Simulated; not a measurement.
# LaCu2: energy and pressure over a range of volumes

How stiff is LaCu2, and at what volume does the pressure vanish? The cell is scaled evenly, atoms carried along, and solved with LAPW, PAW and all-electron datasets made for the crystal.

Computed with an electronic-structure code (DFT LDA, scalar-relativistic, unless a step's input says otherwise).

## 1. The structure to begin with

It takes space group P6/mmm (No. 191, hexagonal). Conventional cell: a = 4.346 Å, b = 4.346 Å, c = 3.807 Å, α = 90.00°, β = 90.00°, γ = 120.00°. Around La (site symmetry 6/mmm) lie 12 Cu at 3.15 Å. Cu (site symmetry -6m2) has 3 Cu at 2.51 Å and 6 La at 3.15 Å in its first shell of neighbours.

As a file:

```cif
data_structure
_symmetry_space_group_name_H-M 'P 1'
_symmetry_Int_Tables_number 1
_cell_length_a 4.3460
_cell_length_b 4.3460
_cell_length_c 3.8070
_cell_angle_alpha 90.000
_cell_angle_beta 90.000
_cell_angle_gamma 120.000
_cell_volume 62.27
loop_
_atom_site_label
_atom_site_type_symbol
_atom_site_fract_x
_atom_site_fract_y
_atom_site_fract_z
_atom_site_occupancy
La1 La 0.00000 0.00000 0.00000 1
Cu1 Cu 0.33333 0.66667 0.50000 1
Cu2 Cu 0.66667 0.33333 0.50000 1
```

Atoms are numbered in the order of the input: La1, Cu2, Cu3.

## 2. Volume × 0.96, LAPW

File input.yaml:

```yaml
crystal:
  lattice:
    - [4.2872646057, 0.0, 0.0]
    - [-2.1436323029, 3.7128800613, 0.0]
    - [0.0, 0.0, 3.7555477468]
  atoms:
    - { symbol: La, position: [0.0, 0.0, 0.0] }
    - { symbol: Cu, position: [0.3333333333, 0.6666666667, 0.5] }
    - { symbol: Cu, position: [0.6666666667, 0.3333333333, 0.5] }
kpoints:
  mp_grid: { grid: [11, 11, 11] }
  band_path:
    path:
      - [0.0, 0.0, 0.0]
      - [0.5, 0.0, 0.0]
      - [0.3333333333, 0.3333333333, 0.0]
      - [0.0, 0.0, 0.0]
      - [0.0, 0.0, 0.5]
      - [0.5, 0.0, 0.5]
      - [0.3333333333, 0.3333333333, 0.5]
      - [0.0, 0.0, 0.5]
      - [0.5, 0.0, 0.5]
    npoints: 5
scf:
  occupations: { method: fermi_dirac, width: 0.05 }
hamiltonian:
  xc: lda
  pseudopotentials: { kind: all_electron, lapw: { basis_error: 0.001 } }
output:
  forces: true
  stress: true
  eigenvalues: true
```

On the command line:

```sh
$ dft run input.yaml --threads 1 --pin off --max-ram 4096MiB --backend cpu --events-out ev --progress --plain --runs-dir out
```

What it wrote, cut to the lines that bear on the results:

```text
LAPW: plane waves up to 9.133 Å⁻¹, error target 1.0e-3 eV per atom; small_component_spin mean_spin; Cu in spheres of 1.238 Å, 19 of its electrons in bands, Dirac shells []; La in spheres of 1.238 Å, 29 of its electrons in bands, Dirac shells []
[...]
Pseudopotentials: kind: all_electron
Pseudopotential: La, LAPW, valence charge 29, Koelling and Harmon's equation, gaussian nucleus
Pseudopotential: Cu, LAPW, valence charge 19, Koelling and Harmon's equation, gaussian nucleus
Functional definition: SPW92
[...]
Crystal: 3 atoms, lattice volume = 59.781 Å³
Basis set: ecut = 317.78215969564457 eV, 803 PW (Γ), exchange–correlation at level 2
Bands: 41, of which v1, the nominal top of the filled ones, is band 34 counted from 1 (33 counted from 0)
Symmetry: 24 space group operations
Space group: P6/mmm (ITA 191), of the structure as read, at distance tolerance 3.9e-5 Å
k-points: 96 of 1331
[...]
SCF iter   1: F=—  HF=-320868.626178 eV  |F-HF|=—  |Δ(HF+E_count)|=         —  Δρ=8.96e-2  dr2=9.47e0  ethr=1.41e-2  ⟨swp⟩=2.0  Hψ=25632  notcnv=0
[...]
SCF iter  12: F=-320864.738189 eV  HF=-320864.738189 eV  |F-HF|=1.96e-8  |Δ(HF+E_count)|=   1.90e-7  Δρ=3.91e-6  dr2=1.76e-8  ethr=7.21e-10  ⟨swp⟩=2.4  Hψ=11744  notcnv=0
[...]
NSCF: frozen V_eff on 41 k-points
SCF converged after 12 iterations
Free energy (F): -320864.738189 eV
[...]
E sigma→0 (E₀):  -320864.731628 eV
Entropy (-TS):   -0.013123 eV (-4.374 meV/atom)
Fermi energy:    14.981393 eV
[...]
--- Forces (eV/Å), atoms counted from 1 ---
  atom   1  La     0.00000000    -0.00000000     0.00000000
  atom   2  Cu    -0.00000000    -0.00000000    -0.00000000
  atom   3  Cu     0.00000000     0.00000000     0.00000000
[...]
--- Stress (GPa, compression-positive) ---
       -4.001315      -0.000000      -0.000000
       -0.000000      -4.001315      -0.000000
       -0.000000      -0.000000      -2.283144
  P = ⅓ Tr σ = -3.4286 GPa (-34.286 kbar)
--- Band table (eV; the first three rows and the last of 96) ---
[...]
```

It took 1.9 min on 1 thread of Arm Neoverse V1, shared host; peak memory 0.71 GiB.

Read from it: pressure -3.43 GPa; no gap.

## 3. Volume × 0.96, PAW

File input.yaml:

```yaml
crystal:
  lattice:
    - [4.2872646057, 0.0, 0.0]
    - [-2.1436323029, 3.7128800613, 0.0]
    - [0.0, 0.0, 3.7555477468]
  atoms:
    - { symbol: La, position: [0.0, 0.0, 0.0] }
    - { symbol: Cu, position: [0.3333333333, 0.6666666667, 0.5] }
    - { symbol: Cu, position: [0.6666666667, 0.3333333333, 0.5] }
kpoints:
  mp_grid: { grid: [11, 11, 11] }
scf:
  occupations: { method: fermi_dirac, width: 0.05 }
hamiltonian:
  xc: lda
  pseudopotentials: { kind: paw }
output:
  forces: true
  stress: true
  eigenvalues: true
  efg: { contact_densities: true }
```

On the command line:

```sh
$ dft run input.yaml --threads 1 --pin off --max-ram 4096MiB --backend cpu --events-out ev --progress --plain --runs-dir out
```

What it wrote, cut to the lines that bear on the results:

```text
La: output.efg is read without spin–orbit coupling, which moves field gradients at and beside such atoms by some per cent and up to a factor of two; PAW files take it under magnetization.noncollinear and magnetization.spin_orbit
[...]
Pseudopotentials: kind: paw
Pseudopotential: La, paw, valence charge 11, recommended cutoff 420 eV (normal)
Pseudopotential: Cu, paw, valence charge 19, recommended cutoff 420 eV (normal)
[... 1 set-up line as earlier in the session ...]
[...]
Crystal: 3 atoms, lattice volume = 59.781 Å³
Basis set: ecut = 420 eV, 1183 PW (Γ)
Bands: 30, of which v1, the nominal top of the filled ones, is band 25 counted from 1 (24 counted from 0)
[... 2 set-up lines as earlier in the session ...]
k-points: 96 of 1331
[...]
  atom   1  La     0.00000000    -0.00000000     0.00000000
  atom   2  Cu    -0.00000000     0.00000000     0.00000000
  atom   3  Cu     0.00000000    -0.00000000    -0.00000000
[...]
--- Stress (GPa, compression-positive) ---
       -4.012243      -0.000000      -0.000000
       -0.000000      -4.012243      -0.000000
       -0.000000      -0.000000      -2.302019
  P = ⅓ Tr σ = -3.4422 GPa (-34.422 kbar)
--- PAW observables at the nuclei: V_zz in 10²¹ V/m², potentials from the cell's mean, atoms counted from 1 ---
  atom   1  La V_zz =    +2.389298   η = 0.0000   by run symmetry: allowed
            electrostatic potential = -9877.959138 V   contact ρ = 2238469.422676 e/Å³
  atom   2  Cu V_zz =    +5.448931   η = 0.0000   by run symmetry: allowed
            electrostatic potential = -3759.803827 V   contact ρ = 146797.673162 e/Å³
  atom   3  Cu V_zz =    +5.448931   η = 0.0000   by run symmetry: allowed
            electrostatic potential = -3759.803827 V   contact ρ = 146797.673162 e/Å³
--- Band table (eV; the first three rows and the last of 96) ---
[...]
```

Run time: 14 s. Hardware: 1 thread of Arm Neoverse V1, shared host; peak memory 0.49 GiB.

This run gives: pressure -3.44 GPa; no gap; Vzz La1 2.39 (η = 0.00), Cu2 5.45 (η = 0.00) (10²¹ V/m²).

## 4. Volume × 0.96, crystal datasets

Changes to input.yaml since step 3:

```diff
@@ -15,3 +15,3 @@
   xc: lda
-  pseudopotentials: { kind: paw }
+  pseudopotentials: { kind: all_electron, datasets: crystal }
 output:
```

On the command line:

```sh
$ dft run input.yaml --threads 1 --pin off --max-ram 4096MiB --backend cpu --events-out ev --progress --plain --runs-dir out
```

What it wrote, cut to the lines that bear on the results:

```text
[...]
band count auto-derived: 30 (N_el = 33.0; filled up to band 17; 21 by the electrons, moments and atoms)
La: output.efg is read without spin–orbit coupling, which moves field gradients at and beside such atoms by some per cent and up to a factor of two; PAW files take it under magnetization.noncollinear and magnetization.spin_orbit
[...]
[... 1 set-up line as earlier in the session ...]
Pseudopotential: La, paw, valence charge 11, recommended cutoff 300 eV (normal), Koelling and Harmon's equation, gaussian nucleus
Pseudopotential: Cu, paw, valence charge 11, recommended cutoff 300 eV (normal), Koelling and Harmon's equation, gaussian nucleus
[... 1 set-up line as earlier in the session ...]
[...]
Crystal: 3 atoms, lattice volume = 59.781 Å³
Basis set: ecut = 300 eV, 671 PW (Γ)
Bands: 30, of which v1, the nominal top of the filled ones, is band 17 counted from 1 (16 counted from 0)
[...]
  atom   2  Cu    -0.00000000     0.00000000     0.00000000
  atom   3  Cu     0.00000000    -0.00000000    -0.00000000
[...]
--- Stress (GPa, compression-positive) ---
       -3.998690      -0.000000      -0.000000
        0.000000      -3.998690      -0.000000
       -0.000000      -0.000000      -2.287683
  P = ⅓ Tr σ = -3.4284 GPa (-34.284 kbar)
--- PAW observables at the nuclei: V_zz in 10²¹ V/m², potentials from the cell's mean, atoms counted from 1 ---
  atom   1  La V_zz =    +2.412533   η = 0.0000   by run symmetry: allowed
            electrostatic potential = -9873.121091 V   contact ρ = 2237982.310099 e/Å³
  atom   2  Cu V_zz =    +5.508483   η = 0.0000   by run symmetry: allowed
            electrostatic potential = -3756.775353 V   contact ρ = 146866.932618 e/Å³
  atom   3  Cu V_zz =    +5.508483   η = 0.0000   by run symmetry: allowed
            electrostatic potential = -3756.775353 V   contact ρ = 146866.932618 e/Å³
--- Band table (eV; the first three rows and the last of 96) ---
[... band rows left out ...]
[...]
```

It took 45 s on 1 thread of Arm Neoverse V1, shared host; peak memory 0.82 GiB.

This run gives: pressure -3.43 GPa; no gap; Vzz La1 2.41 (η = 0.00), Cu2 5.51 (η = 0.00) (10²¹ V/m²).

## 5. Volume × 0.99, LAPW

File input.yaml:

```yaml
crystal:
  lattice:
    - [4.3314663259, 0.0, 0.0]
    - [-2.165733163, 3.7511598738, 0.0]
    - [0.0, 0.0, 3.7942674634]
  atoms:
    - { symbol: La, position: [0.0, 0.0, 0.0] }
    - { symbol: Cu, position: [0.3333333333, 0.6666666667, 0.5] }
    - { symbol: Cu, position: [0.6666666667, 0.3333333333, 0.5] }
kpoints:
  mp_grid: { grid: [11, 11, 11] }
  band_path:
    path:
      - [0.0, 0.0, 0.0]
      - [0.5, 0.0, 0.0]
      - [0.3333333333, 0.3333333333, 0.0]
      - [0.0, 0.0, 0.0]
      - [0.0, 0.0, 0.5]
      - [0.5, 0.0, 0.5]
      - [0.3333333333, 0.3333333333, 0.5]
      - [0.0, 0.0, 0.5]
      - [0.5, 0.0, 0.5]
    npoints: 5
scf:
  occupations: { method: fermi_dirac, width: 0.05 }
hamiltonian:
  xc: lda
  pseudopotentials: { kind: all_electron, lapw: { basis_error: 0.001 } }
output:
  forces: true
  stress: true
  eigenvalues: true
```

On the command line:

```sh
$ dft run input.yaml --threads 1 --pin off --max-ram 4096MiB --backend cpu --events-out ev --progress --plain --runs-dir out
```

What it wrote, cut to the lines that bear on the results:

```text
LAPW: plane waves up to 9.024 Å⁻¹, error target 1.0e-3 eV per atom; small_component_spin mean_spin; Cu in spheres of 1.250 Å, 19 of its electrons in bands, Dirac shells []; La in spheres of 1.250 Å, 29 of its electrons in bands, Dirac shells []
[...]
[... 4 set-up lines as earlier in the session ...]
[...]
Crystal: 3 atoms, lattice volume = 61.649 Å³
Basis set: ecut = 310.2738942432194 eV, 803 PW (Γ), exchange–correlation at level 2
Bands: 41, of which v1, the nominal top of the filled ones, is band 34 counted from 1 (33 counted from 0)
[... 1 set-up line as earlier in the session ...]
Space group: P6/mmm (ITA 191), of the structure as read, at distance tolerance 4.0e-5 Å
k-points: 96 of 1331
[...]
SCF iter   1: F=—  HF=-320868.430634 eV  |F-HF|=—  |Δ(HF+E_count)|=         —  Δρ=8.54e-2  dr2=9.01e0  ethr=1.34e-2  ⟨swp⟩=2.0  Hψ=25642  notcnv=0
[...]
SCF iter  12: F=-320864.685779 eV  HF=-320864.685779 eV  |F-HF|=2.85e-8  |Δ(HF+E_count)|=   2.11e-7  Δρ=4.24e-6  dr2=2.21e-8  ethr=8.79e-10  ⟨swp⟩=2.2  Hψ=11735  notcnv=0
[...]
NSCF: frozen V_eff on 41 k-points
SCF converged after 12 iterations
Free energy (F): -320864.685779 eV
[...]
E sigma→0 (E₀):  -320864.679251 eV
Entropy (-TS):   -0.013056 eV (-4.352 meV/atom)
Fermi energy:    14.442777 eV
[...]
--- Forces (eV/Å), atoms counted from 1 ---
  atom   1  La    -0.00000000    -0.00000000     0.00000000
  atom   2  Cu     0.00000000     0.00000000    -0.00000000
  atom   3  Cu    -0.00000000    -0.00000000     0.00000000
[...]
--- Stress (GPa, compression-positive) ---
       -6.242240      -0.000000      -0.000000
       -0.000000      -6.242240      -0.000000
       -0.000000      -0.000000      -4.009218
  P = ⅓ Tr σ = -5.4979 GPa (-54.979 kbar)
--- Band table (eV; the first three rows and the last of 96) ---
[...]
```

Run time: 1.8 min. Hardware: 1 thread of Arm Neoverse V1, shared host; peak memory 0.71 GiB.

This run gives: pressure -5.50 GPa; no gap.

## 6. Volume × 0.99, PAW

File input.yaml:

```yaml
crystal:
  lattice:
    - [4.3314663259, 0.0, 0.0]
    - [-2.165733163, 3.7511598738, 0.0]
    - [0.0, 0.0, 3.7942674634]
  atoms:
    - { symbol: La, position: [0.0, 0.0, 0.0] }
    - { symbol: Cu, position: [0.3333333333, 0.6666666667, 0.5] }
    - { symbol: Cu, position: [0.6666666667, 0.3333333333, 0.5] }
kpoints:
  mp_grid: { grid: [11, 11, 11] }
scf:
  occupations: { method: fermi_dirac, width: 0.05 }
hamiltonian:
  xc: lda
  pseudopotentials: { kind: paw }
output:
  forces: true
  stress: true
  eigenvalues: true
  efg: { contact_densities: true }
  write_density: true
  write_potential: true
  elf: true
  volumetric_format: npy
```

On the command line:

```sh
$ dft run input.yaml --threads 1 --pin off --max-ram 4096MiB --backend cpu --events-out ev --progress --plain --runs-dir out
```

What it wrote, cut to the lines that bear on the results:

```text
La: output.efg is read without spin–orbit coupling, which moves field gradients at and beside such atoms by some per cent and up to a factor of two; PAW files take it under magnetization.noncollinear and magnetization.spin_orbit
[...]
[... 4 set-up lines as earlier in the session ...]
[...]
Crystal: 3 atoms, lattice volume = 61.649 Å³
Basis set: ecut = 420 eV, 1207 PW (Γ)
Bands: 30, of which v1, the nominal top of the filled ones, is band 25 counted from 1 (24 counted from 0)
[... 2 set-up lines as earlier in the session ...]
k-points: 96 of 1331
[...]
  atom   1  La    -0.00000000     0.00000000     0.00000000
  atom   2  Cu     0.00000000    -0.00000000     0.00000000
  atom   3  Cu     0.00000000     0.00000000    -0.00000000
[...]
--- Stress (GPa, compression-positive) ---
       -6.251755      -0.000000      -0.000000
       -0.000000      -6.251755      -0.000000
       -0.000000      -0.000000      -4.026451
  P = ⅓ Tr σ = -5.5100 GPa (-55.100 kbar)
--- PAW observables at the nuclei: V_zz in 10²¹ V/m², potentials from the cell's mean, atoms counted from 1 ---
  atom   1  La V_zz =    +1.724487   η = 0.0000   by run symmetry: allowed
            electrostatic potential = -9877.281908 V   contact ρ = 2238467.911232 e/Å³
  atom   2  Cu V_zz =    +5.190673   η = 0.0000   by run symmetry: allowed
            electrostatic potential = -3759.313105 V   contact ρ = 146796.431608 e/Å³
  atom   3  Cu V_zz =    +5.190673   η = 0.0000   by run symmetry: allowed
            electrostatic potential = -3759.313105 V   contact ρ = 146796.431608 e/Å³
--- Band table (eV; the first three rows and the last of 96) ---
[...]
```

Run time: 20 s. Hardware: 1 thread of Arm Neoverse V1, shared host; peak memory 0.5 GiB.

In short: pressure -5.51 GPa; no gap; Vzz La1 1.72 (η = 0.00), Cu2 5.19 (η = 0.00) (10²¹ V/m²).

## 7. Volume × 0.99, crystal datasets

Changes to input.yaml since step 6:

```diff
@@ -15,3 +15,3 @@
   xc: lda
-  pseudopotentials: { kind: paw }
+  pseudopotentials: { kind: all_electron, datasets: crystal }
 output:
@@ -21,5 +21 @@
   efg: { contact_densities: true }
-  write_density: true
-  write_potential: true
-  elf: true
-  volumetric_format: npy
```

On the command line:

```sh
$ dft run input.yaml --threads 1 --pin off --max-ram 4096MiB --backend cpu --events-out ev --progress --plain --runs-dir out
```

What it wrote, cut to the lines that bear on the results:

```text
[...]
band count auto-derived: 30 (N_el = 33.0; filled up to band 17; 21 by the electrons, moments and atoms)
La: output.efg is read without spin–orbit coupling, which moves field gradients at and beside such atoms by some per cent and up to a factor of two; PAW files take it under magnetization.noncollinear and magnetization.spin_orbit
[...]
[... 4 set-up lines as earlier in the session ...]
[...]
Crystal: 3 atoms, lattice volume = 61.649 Å³
Basis set: ecut = 300 eV, 731 PW (Γ)
Bands: 30, of which v1, the nominal top of the filled ones, is band 17 counted from 1 (16 counted from 0)
[...]
  atom   2  Cu     0.00000000    -0.00000000     0.00000000
  atom   3  Cu    -0.00000000     0.00000000    -0.00000000
[...]
--- Stress (GPa, compression-positive) ---
       -6.239746      -0.000000      -0.000000
       -0.000000      -6.239746      -0.000000
       -0.000000      -0.000000      -4.012977
  P = ⅓ Tr σ = -5.4975 GPa (-54.975 kbar)
--- PAW observables at the nuclei: V_zz in 10²¹ V/m², potentials from the cell's mean, atoms counted from 1 ---
  atom   1  La V_zz =    +1.718898   η = 0.0000   by run symmetry: allowed
            electrostatic potential = -9872.455949 V   contact ρ = 2237980.823879 e/Å³
  atom   2  Cu V_zz =    +5.248365   η = 0.0000   by run symmetry: allowed
            electrostatic potential = -3756.286883 V   contact ρ = 146865.691339 e/Å³
  atom   3  Cu V_zz =    +5.248365   η = 0.0000   by run symmetry: allowed
            electrostatic potential = -3756.286883 V   contact ρ = 146865.691339 e/Å³
--- Band table (eV; the first three rows and the last of 96) ---
[... band rows left out ...]
[...]
```

Wall time 45 s (1 thread of Arm Neoverse V1, shared host); peak memory 0.83 GiB.

Result: pressure -5.50 GPa; no gap; Vzz La1 1.72 (η = 0.00), Cu2 5.25 (η = 0.00) (10²¹ V/m²).

## 8. Volume × 1.02, LAPW

File input.yaml:

```yaml
crystal:
  lattice:
    - [4.3747838628, 0.0, 0.0]
    - [-2.1873919314, 3.7886739612, 0.0]
    - [0.0, 0.0, 3.8322126553]
  atoms:
    - { symbol: La, position: [0.0, 0.0, 0.0] }
    - { symbol: Cu, position: [0.3333333333, 0.6666666667, 0.5] }
    - { symbol: Cu, position: [0.6666666667, 0.3333333333, 0.5] }
kpoints:
  mp_grid: { grid: [11, 11, 11] }
  band_path:
    path:
      - [0.0, 0.0, 0.0]
      - [0.5, 0.0, 0.0]
      - [0.3333333333, 0.3333333333, 0.0]
      - [0.0, 0.0, 0.0]
      - [0.0, 0.0, 0.5]
      - [0.5, 0.0, 0.5]
      - [0.3333333333, 0.3333333333, 0.5]
      - [0.0, 0.0, 0.5]
      - [0.5, 0.0, 0.5]
    npoints: 5
scf:
  occupations: { method: fermi_dirac, width: 0.05 }
hamiltonian:
  xc: lda
  pseudopotentials: { kind: all_electron, lapw: { basis_error: 0.001 } }
output:
  forces: true
  stress: true
  eigenvalues: true
```

On the command line:

```sh
$ dft run input.yaml --threads 1 --pin off --max-ram 4096MiB --backend cpu --events-out ev --progress --plain --runs-dir out
```

What it wrote, cut to the lines that bear on the results:

```text
LAPW: plane waves up to 8.920 Å⁻¹, error target 1.0e-3 eV per atom; small_component_spin mean_spin; Cu in spheres of 1.263 Å, 19 of its electrons in bands, Dirac shells []; La in spheres of 1.263 Å, 29 of its electrons in bands, Dirac shells []
[...]
[... 4 set-up lines as earlier in the session ...]
[...]
Crystal: 3 atoms, lattice volume = 63.518 Å³
Basis set: ecut = 303.1387500185166 eV, 779 PW (Γ), exchange–correlation at level 2
Bands: 41, of which v1, the nominal top of the filled ones, is band 34 counted from 1 (33 counted from 0)
[... 2 set-up lines as earlier in the session ...]
k-points: 96 of 1331
[...]
SCF iter   1: F=—  HF=-320868.212999 eV  |F-HF|=—  |Δ(HF+E_count)|=         —  Δρ=8.13e-2  dr2=8.55e0  ethr=1.27e-2  ⟨swp⟩=2.0  Hψ=25654  notcnv=0
[...]
SCF iter  12: F=-320864.611190 eV  HF=-320864.611190 eV  |F-HF|=4.76e-8  |Δ(HF+E_count)|=   2.32e-7  Δρ=4.57e-6  dr2=2.83e-8  ethr=9.69e-10  ⟨swp⟩=2.3  Hψ=11732  notcnv=0
[...]
NSCF: frozen V_eff on 41 k-points
SCF converged after 12 iterations
Free energy (F): -320864.611190 eV
[...]
E sigma→0 (E₀):  -320864.604652 eV
Entropy (-TS):   -0.013076 eV (-4.359 meV/atom)
Fermi energy:    13.936370 eV
[...]
--- Forces (eV/Å), atoms counted from 1 ---
  atom   1  La     0.00000000     0.00000000     0.00000000
  atom   2  Cu    -0.00000000    -0.00000000     0.00000000
  atom   3  Cu     0.00000000     0.00000000     0.00000000
[...]
--- Stress (GPa, compression-positive) ---
       -8.119361       0.000000       0.000000
        0.000000      -8.119361       0.000000
        0.000000       0.000000      -5.486054
  P = ⅓ Tr σ = -7.2416 GPa (-72.416 kbar)
--- Band table (eV; the first three rows and the last of 96) ---
[...]
```

It took 1.8 min on 1 thread of Arm Neoverse V1, shared host; peak memory 0.71 GiB.

Read from it: pressure -7.24 GPa; no gap.

(Continued in part 2 of 2.)
